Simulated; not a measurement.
**Molecular dynamics of CaH₄SO₆**

The input (input.yaml):

```yaml
accuracy: low
crystal:
  lattice:
    - [3.206314, -7.758681, 0.0]
    - [3.206314, 7.758681, 0.0]
    - [-2.364358, 0.0, 5.289098]
  atoms:
    - { symbol: Ca, position: [0.82854, 0.17146, 0.75] }
    - { symbol: Ca, position: [0.17146, 0.82854, 0.25] }
    - { symbol: H, position: [0.1668, 0.3464, 0.2578] }
    - { symbol: H, position: [0.6536, 0.8332, 0.2422] }
    - { symbol: H, position: [0.8332, 0.6536, 0.7422] }
    - { symbol: H, position: [0.3464, 0.1668, 0.7578] }
    - { symbol: H, position: [0.23563, 0.25157, 0.0872] }
    - { symbol: H, position: [0.74843, 0.76437, 0.4128] }
    - { symbol: H, position: [0.76437, 0.74843, 0.9128] }
    - { symbol: H, position: [0.25157, 0.23563, 0.5872] }
    - { symbol: S, position: [0.3274, 0.6726, 0.75] }
    - { symbol: S, position: [0.6726, 0.3274, 0.25] }
    - { symbol: O, position: [0.18437, 0.41923, 0.5871] }
    - { symbol: O, position: [0.58077, 0.81563, 0.9129] }
    - { symbol: O, position: [0.81563, 0.58077, 0.4129] }
    - { symbol: O, position: [0.41923, 0.18437, 0.0871] }
    - { symbol: O, position: [0.19029, 0.64471, 0.9101] }
    - { symbol: O, position: [0.35529, 0.80971, 0.5899] }
    - { symbol: O, position: [0.80971, 0.35529, 0.0899] }
    - { symbol: O, position: [0.64471, 0.19029, 0.4101] }
    - { symbol: O, position: [0.13973, 0.27467, 0.0763] }
    - { symbol: O, position: [0.72533, 0.86027, 0.4237] }
    - { symbol: O, position: [0.86027, 0.72533, 0.9237] }
    - { symbol: O, position: [0.27467, 0.13973, 0.5763] }
basis:
  ecutwfc: 420.0
kpoints:
  mp_grid: { grid: [2, 2, 2] }
hamiltonian:
  xc: pbe
scf:
  occupations: { method: fermi_dirac, width: 0.05 }
  lower_state_search: "off"
md:
  timestep: 0.75
  n_steps: 80
  ensemble: nve
  temperature: 3000.0
  initial_velocities: maxwell_boltzmann
  seed: 53999
```

Launched with:

```bash
$ dft run input.yaml --threads 1 --pin off --max-ram 3072MiB --backend cpu --events-out ev --progress --plain --runs-dir out
```

It starts from an unrelaxed structure (largest force component 2.25 eV/Å).

Output, in part (step lines):

```
md step     0: t =     0.00 fs  T =  3000.0 K  F+E_penalty+E_count = -12382.54370130 eV  E_kin = 8.918940 eV  conserved = -12373.62476138 eV  (8 SCF iters)
md step     1: t =     0.75 fs  T =  2934.3 K  F+E_penalty+E_count = -12382.34006017 eV  E_kin = 8.723551 eV  conserved = -12373.61650898 eV  (9 SCF iters)
md step     2: t =     1.50 fs  T =  2824.8 K  F+E_penalty+E_count = -12382.00835373 eV  E_kin = 8.398041 eV  conserved = -12373.61031318 eV  (9 SCF iters)
md step     3: t =     2.25 fs  T =  2704.2 K  F+E_penalty+E_count = -12381.64836500 eV  E_kin = 8.039506 eV  conserved = -12373.60885875 eV  (9 SCF iters)
md step     4: t =     3.00 fs  T =  2585.9 K  F+E_penalty+E_count = -12381.29513840 eV  E_kin = 7.687936 eV  conserved = -12373.60720193 eV  (9 SCF iters)
md step     5: t =     3.75 fs  T =  2477.7 K  F+E_penalty+E_count = -12380.97360613 eV  E_kin = 7.366130 eV  conserved = -12373.60747567 eV  (7 SCF iters)
md step     6: t =     4.50 fs  T =  2381.5 K  F+E_penalty+E_count = -12380.68753400 eV  E_kin = 7.080205 eV  conserved = -12373.60732853 eV  (7 SCF iters)
md step     7: t =     5.25 fs  T =  2300.5 K  F+E_penalty+E_count = -12380.44539160 eV  E_kin = 6.839324 eV  conserved = -12373.60606773 eV  (7 SCF iters)
[... lines left out ...]
md step    80: t =    60.00 fs  T =  1222.2 K  F+E_penalty+E_count = -12377.24123954 eV  E_kin = 3.633507 eV  conserved = -12373.60773263 eV  (9 SCF iters)
```

The steps, from the saved trajectory:

```tsv
time (fs)	T (K)	potential energy less start (eV)	conserved less start (meV/atom)
0.0	3000	0.000	0.00
1.5	2825	0.535	0.60
3.0	2586	1.249	0.73
4.5	2382	1.856	0.73
6.0	2242	2.274	0.79
7.5	2169	2.473	0.16
9.0	2003	2.990	1.05
10.5	1920	3.217	0.25
12.0	1756	3.714	0.66
13.5	1597	4.192	0.89
15.0	1562	4.297	0.85
16.5	1636	4.072	0.69
18.0	1684	3.913	0.01
19.5	1642	4.055	0.69
21.0	1641	4.049	0.39
22.5	1543	4.349	0.71
24.0	1484	4.528	0.86
25.5	1520	4.425	0.98
27.0	1674	3.945	0.14
28.5	1668	3.976	0.64
30.0	1614	4.133	0.55
31.5	1564	4.278	0.31
33.0	1401	4.773	0.84
34.5	1303	5.071	1.04
36.0	1354	4.904	0.40
37.5	1282	5.114	0.29
39.0	1166	5.469	0.70
40.5	1153	5.498	0.26
42.0	1010	5.931	0.67
43.5	884	6.316	1.09
45.0	952	6.105	0.67
46.5	1027	5.867	0.06
48.0	980	6.030	0.97
49.5	1050	5.805	0.37
51.0	1049	5.814	0.60
52.5	1047	5.833	1.10
54.0	1212	5.329	0.51
55.5	1313	5.015	0.01
57.0	1236	5.271	1.08
58.5	1267	5.156	0.19
60.0	1222	5.302	0.71
```

All steps were run. The conserved energy stayed within 1.2 meV per atom of its start (net change 0.71 meV per atom), so there is no drift, though single steps change it by up to 28 meV in the whole system, a sign of fast motions only just resolved. A run of 0.06 ps of so small a system gives no equilibrium averages. Limits of this set-up: coarse k mesh, low accuracy level.

Mean squared displacements from the first frame to the last, about the centre of mass: Ca 0.09 Å², H 1.43 Å², S 0.11 Å², O 0.32 Å².

Last frame:

```xyz
24
Lattice="3.2063 -7.7587 0.0000 3.2063 7.7587 0.0000 -2.3644 0.0000 5.2891" Properties=species:S:1:pos:R:3
Ca 1.744 -5.046 3.698
Ca 2.571 5.160 1.369
H -0.120 1.115 0.031
H 4.844 1.398 1.084
H 2.498 -1.643 4.200
H 0.257 -0.268 3.581
H 1.162 0.983 1.306
H 4.652 0.028 1.508
H 3.373 -0.472 4.117
H -1.045 -0.260 3.878
S 1.565 2.850 4.134
S 2.356 -2.924 1.211
O 1.034 1.806 3.253
O 2.359 2.177 5.087
O 3.003 -2.100 2.280
O 1.389 -2.112 0.389
O 0.326 3.629 4.862
O 2.323 3.901 3.498
O 3.391 -3.527 0.296
O 1.401 -3.869 1.921
O 0.877 1.156 0.305
O 5.230 0.802 1.860
O 2.935 -1.070 4.800
O -0.358 -0.988 3.719
```

Time of the run: 7.3 min on 1 thread of Intel(R) Xeon(R) Platinum 8488C (Sapphire Rapids), with other jobs on the host, peak memory 0.7 GiB.
